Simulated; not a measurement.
# C2H6GeS: reading failed and doubtful runs

3 inputs were typed for C2H6GeS. Each is run as it stands; the log then has to tell whether the result can be used.

The runs use an electronic-structure code, Gaussian basis; the settings change from run to run.

## 1. The geometry

An earlier PBE0-D4 in a triple-zeta def2 set relaxation fixed the geometry.

SMILES `C=C[S][GeH3]`, 10 atoms, charge 0, spin multiplicity 1.

Atoms are counted from 1 here; the program's logs count them from 0.

Bond lengths: C1–C2 1.327 Å, C1–H5 1.084 Å, C1–H6 1.084 Å, C2–S3 1.758 Å, C2–H7 1.087 Å, S3–Ge4 2.222 Å, Ge4–H8 1.533 Å, Ge4–H9 1.537 Å, Ge4–H10 1.538 Å. Angles: C2–C1–H5 121.9°, C2–C1–H6 120.3°, H5–C1–H6 117.8°, C1–C2–S3 123.0°, C1–C2–H7 120.7°, S3–C2–H7 116.2°, C2–S3–Ge4 99.4°, S3–Ge4–H8 106.0°, S3–Ge4–H9 110.7°, S3–Ge4–H10 108.4°, H8–Ge4–H9 110.8°, H8–Ge4–H10 111.2°, H9–Ge4–H10 109.7°.

## 2. Input 1

in.yaml reads:

```yaml
crystal:
  periodic: [false, false, false]
  atoms:
    - {symbol: C, position_ang: [-1.308730, 1.990744, 0.458006]}
    - {symbol: C, position_ang: [-0.104410, 1.169628, 0.222565]}
    - {symbol: S, position_ang: [-0.175587, -0.087885, -1.219917]}
    - {symbol: Ge, position_ang: [0.861927, -1.973358, -0.369236]}
    - {symbol: H, position_ang: [-2.246612, 1.877746, -0.156202]}
    - {symbol: H, position_ang: [-0.988666, 2.678749, 1.171612]}
    - {symbol: H, position_ang: [0.641809, 1.076578, 0.555414]}
    - {symbol: H, position_ang: [1.050175, -2.827204, -1.501755]}
    - {symbol: H, position_ang: [-0.167629, -2.438736, 0.732736]}
    - {symbol: H, position_ang: [2.139733, -1.368318, 0.277011]}
basis:
  gaussian: {orbitals: 6-31G, final_grid: {core_spheres: 5, valence_spheres: 4, degree: 11}}
total_charge: -1
magnetization: {spin_polarized: true, initial_magnetization: 2}
hamiltonian: {xc: {name: SPW92}}
accuracy: high
scf: {lower_state_search: off}
```

On the command line:

```bash
$ dft run in.yaml --threads 4 --pin off --events-out ev --progress --plain --max-ram 10444MiB
```

The log of the run:

```text
Error: a molecule whose nuclei and cores have a total charge of 66 cannot have a net charge of -1 together with 2 unpaired electrons
```

Run time: 0.05 s. Hardware: 4 threads of Intel Xeon 6975P-C, shared host.

**Diagnosis.** Refused before any calculation. The number of unpaired electrons doesn't fit the electron count. Its coordinates are also moved off the relaxed structure (shortest distance 0.82 Å, against 1.08 Å), and have to be restored too. Cure: make charge and initial_magnetization agree: an even electron count takes an even number of unpaired electrons.

## 3. Input 2

in.yaml reads:

```yaml
crystal:
  periodic: [false, false, false]
  atoms:
    - {symbol: C, position_ang: [-1.016030, 2.003378, 0.518680]}
    - {symbol: C, position_ang: [-0.111940, 1.062521, 0.074258]}
    - {symbol: S, position_ang: [-0.210876, 0.053314, -1.331355]}
    - {symbol: Ge, position_ang: [0.727505, -1.884318, -0.322333]}
    - {symbol: H, position_ang: [-2.142716, 1.817574, -0.359904]}
    - {symbol: H, position_ang: [-0.890684, 2.749715, 1.115887]}
    - {symbol: H, position_ang: [0.673648, 1.071007, 0.508649]}
    - {symbol: H, position_ang: [0.953168, -2.684894, -1.404595]}
    - {symbol: H, position_ang: [-0.049043, -2.508333, 0.883654]}
    - {symbol: H, position_ang: [2.111617, -1.123506, 0.447923]}
basis:
  gaussian: {orbitals: ANO-RCC-VTZP, point_charges: [{charge: 0.50, position_ang: [4.891, 0.576, -0.327]}]}
hamiltonian: {xc: {name: PBE0-DH}}
relax: {f_tol: 0.0001, max_steps: 2}
output: {forces: true}
```

The command is unchanged.

The log of the run:

```text
Functional definition: PBE0-DH
  name "PBE0-DH"
  cite "Brémond & Adamo, J. Chem. Phys. 135, 024106 (2011) doi:10.1063/1.3604569"
  cite "Perdew, Burke & Ernzerhof, Phys. Rev. Lett. 77, 3865 (1996) doi:10.1103/PhysRevLett.77.3865"
  parameter a = 1/2
  parameter c = 1/8
  exchange = (1 - a)*pbe_x + a*exact_x
  correlation = (1 - c)*pbe_c + c*(mp2_os + mp2_ss)
1466 factors; integrals over basis functions are off by at most 3.6e-4 eV
mean field evaluation 1: about -70121.8615 eV, gradient 4.1e1 eV
mean field evaluation 2: about -70121.9673 eV, gradient 4.1e1 eV
mean field evaluation 4: about -70126.1605 eV, gradient 4.1e0 eV
mean field evaluation 8: about -70126.2024 eV, gradient 5.7e-1 eV
mean field evaluation 16: about -70126.2032 eV, gradient 1.6e-4 eV
mean field -70126.20324966 eV, -2577.0904361771 hartree, gradient 8.1e-6 eV, S^2 0.000000; 0 other end points of the search recorded, 0 dependent functions left out
16 core orbitals not correlated: weight in the atoms' cores, before any rotation towards them, 1.000 or more for the frozen orbitals, at most 0.000 for the correlated occupied ones
reference -70126.20328992 eV, -2577.0904376569 hartree; 17, 17 occupied and 188, 188 virtual orbitals, 1466 factors
second order -34.04817730 eV of doubles, -0.00000000 eV of singles
the calculation of the forces begins
relax step   1: F+E_penalty+E_count = -70130.45927182 eV  Δ(F+E_penalty+E_count) = +0.000e0 eV  max|allowed force component| = 1.056e1 eV/Å  Δτ_max = 0.0000 Å  (48 SCF iters, accepted)
these checks for a lower state are left out or cut short: starts, cluster_reference, orbital_swaps, neighbouring_geometries, increment
1466 factors; integrals over basis functions are off by at most 4.3e-4 eV
mean field evaluation 32: about -70129.6899 eV, gradient 1.0e-6 eV
mean field -70129.68992056 eV, -2577.2185689693 hartree, gradient 1.0e-6 eV, S^2 0.000000; 0 other end points of the search recorded, 0 dependent functions left out
16 core orbitals not correlated: weight in the atoms' cores, before any rotation towards them, 1.000 or more for the frozen orbitals, at most 0.000 for the correlated occupied ones
reference -70129.68995982 eV, -2577.2185704122 hartree; 17, 17 occupied and 188, 188 virtual orbitals, 1466 factors
second order -33.66958411 eV of doubles, -0.00000000 eV of singles
the calculation of the forces begins
relax step   2: F+E_penalty+E_count = -70133.89861857 eV  Δ(F+E_penalty+E_count) = -3.439e0 eV  max|allowed force component| = 2.354e0 eV/Å  Δτ_max = 0.1990 Å  (55 SCF iters, accepted)
Error: geometry relaxation did not converge after 2 steps: max|allowed force component| = 2.35e0 eV/Å (threshold 1.0e-4). Raise `relax.max_steps` over both its present limit and 2, loosen `relax.f_tol`, or start from a geometry closer to equilibrium. Where this run's directory can be resumed (`checkpoint.write`), a resume goes on for up to `relax.max_steps` more
```

It took 51 s on 4 threads of Intel Xeon 6975P-C, shared host; peak memory 0.93 GiB.

Diagnosis: The run did not converge. The relaxation is allowed too few steps for its threshold. The start was also shaken off the relaxed geometry, so there is far to go. Its coordinates are also moved off the relaxed structure (shortest distance 0.90 Å, against 1.08 Å), and have to be restored too. To mend it, raise relax.max_steps, and remove the point charge.

## 4. Input 3

in.yaml reads:

```yaml
crystal:
  periodic: [false, false, false]
  atoms:
    - {symbol: C, position_ang: [-0.793240, 1.314340, 0.261849]}
    - {symbol: C, position_ang: [-0.119190, 0.720266, 0.060652]}
    - {symbol: S, position_ang: [-0.185479, -0.065334, -0.871728]}
    - {symbol: Ge, position_ang: [0.563976, -1.090557, -0.276715]}
    - {symbol: H, position_ang: [-1.466450, 1.127744, -0.038030]}
    - {symbol: H, position_ang: [-0.582425, 1.824948, 0.732729]}
    - {symbol: H, position_ang: [0.472201, 0.627014, 0.369145]}
    - {symbol: H, position_ang: [0.612700, -1.676424, -0.934352]}
    - {symbol: H, position_ang: [0.000966, -1.488589, 0.513727]}
    - {symbol: H, position_ang: [1.287649, -0.782096, 0.109421]}
basis:
  gaussian: {orbitals: def2-SVP, point_charges: [{charge: 1.00, position_ang: [6.412, -0.550, -0.508]}]}
hamiltonian: {xc: {name: B97M-V}}
accuracy: high
output: {forces: true}
```

The command is unchanged.

The log of the run:

```text
Functional definition: B97M-V
  name "B97M-V"
  cite "Mardirossian & Head-Gordon, J. Chem. Phys. 142, 074111 (2015) doi:10.1063/1.4907719"
  cite "Becke, J. Chem. Phys. 107, 8554 (1997) doi:10.1063/1.475007"
  cite "Vydrov & Van Voorhis, J. Chem. Phys. 133, 244103 (2010) doi:10.1063/1.3521275"
  # Of w^i u^j: cxij and so on, Table III.
  parameter cx00 = 1.000
  parameter cx01 = 1.308
  parameter cx02 = 1.901
  parameter cx10 = 0.416
  parameter cx11 = 3.070
  parameter css00 = 1.000
  parameter css02 = -1.855
  parameter css10 = -5.668
  parameter css32 = -20.497
  parameter css42 = -20.364
  parameter cos00 = 1.000
  parameter cos01 = 1.573
  parameter cos03 = -6.298
  parameter cos10 = 2.535
  parameter cos32 = -6.427
  parameter b = 6.0
  parameter c = 0.01
  gx(w, u) = cx00 + cx01*u + cx02*u^2 + (cx10 + cx11*u)*w
  gss(w, u) = css00 + css02*u^2 + css10*w + (css32*w^3 + css42*w^4)*u^2
  gos(w, u) = cos00 + cos01*u + cos03*u^3 + cos10*w + cos32*w^3*u^2
  exchange = spin_sum(e_x_unif_s*gx(b97_w, b97_u_x))
  correlation = spin_sum(e_c_pw_mod_same_spin*gss(b97_w, b97_u_same))
      + integral(e_c_pw_mod_opposite_spin*gos(b97_w_opposite, b97_u_opposite)) + vv10(b, c)
2359 factors; integrals over basis functions are off by at most 4.2e-9 eV
mean field evaluation 1: about -69382.1129 eV, gradient 1.1e2 eV
mean field evaluation 2: about -69246.8621 eV, gradient 2.3e2 eV
mean field evaluation 4: about -69407.0668 eV, gradient 2.2e1 eV
mean field evaluation 8: about -69408.1361 eV, gradient 2.7e-1 eV
mean field evaluation 16: about -69408.1363 eV, gradient 2.0e-5 eV
mean field -69408.13630401 eV, -2550.7019626477 hartree, gradient 1.5e-8 eV, S^2 0.000000; 0 other end points of the search recorded, 0 dependent functions left out
the calculation of the forces begins
reference -69408.13630896 eV, -2550.7019628299 hartree; 33, 33 occupied and 75, 75 virtual orbitals, 2359 factors
Total energy: -69408.13630896 eV, -2550.7019628299 hartree
Atom 0 at    -0.793240     1.314340     0.261849 Å, force   -46.491091    38.032169    10.915840 eV/Å
Atom 1 at    -0.119190     0.720266     0.060652 Å, force    18.095654   -12.285727    -5.359958 eV/Å
Atom 2 at    -0.185479    -0.065334    -0.871728 Å, force   -46.758990    23.869904   -81.545958 eV/Å
Atom 3 at     0.563976    -1.090557    -0.276715 Å, force     4.817889   -38.063417    29.837823 eV/Å
Atom 4 at    -1.466450     1.127744    -0.038030 Å, force   -29.651769    -4.034906   -11.965600 eV/Å
Atom 5 at    -0.582425     1.824948     0.732729 Å, force     8.075759    29.336560    26.601555 eV/Å
Atom 6 at     0.472201     0.627014     0.369145 Å, force    48.590188    -3.458671    26.753174 eV/Å
Atom 7 at     0.612700    -1.676424    -0.934352 Å, force     5.014749   -43.235348   -45.022132 eV/Å
Atom 8 at     0.000966    -1.488589     0.513727 Å, force   -15.029201   -11.689219    22.042488 eV/Å
Atom 9 at     1.287649    -0.782096     0.109421 Å, force    53.345411    21.543374    27.744673 eV/Å
Dipole moment:    -0.025668     0.204864     0.144696 e Å
```

Run time: 12 s. Hardware: 4 threads of Intel Xeon 6975P-C, shared host; peak memory 0.61 GiB.

**Diagnosis.** The run converged, but a converged run isn't a right one. The geometry is squeezed well below its size. The shortest distance is 0.67 Å (C2–H7), against 1.08 Å in the relaxed molecule. Its energy is no property of the relaxed molecule. Cure: use the relaxed coordinates, and remove the point charge.

## 5. How the tries ended

| input | level | ended | cause | time |
| --- | --- | --- | --- | --- |
| 1 | SPW92/6-31G | refused | the number of unpaired electrons doesn't fit the electron count | 0.05 s |
| 2 | PBE0-DH/ANO-RCC-VTZP | not converged | the relaxation is allowed too few steps for its threshold | 51 s |
| 3 | B97M-V/def2-SVP | converged | the geometry is squeezed well below its size | 12 s |

In words: 1 refused, 1 not converged, 1 converged. A refusal costs next to no computing time. The dangerous case is the input that converges on a wrong geometry, charge, spin, basis or grid: often only a look at the input shows it.
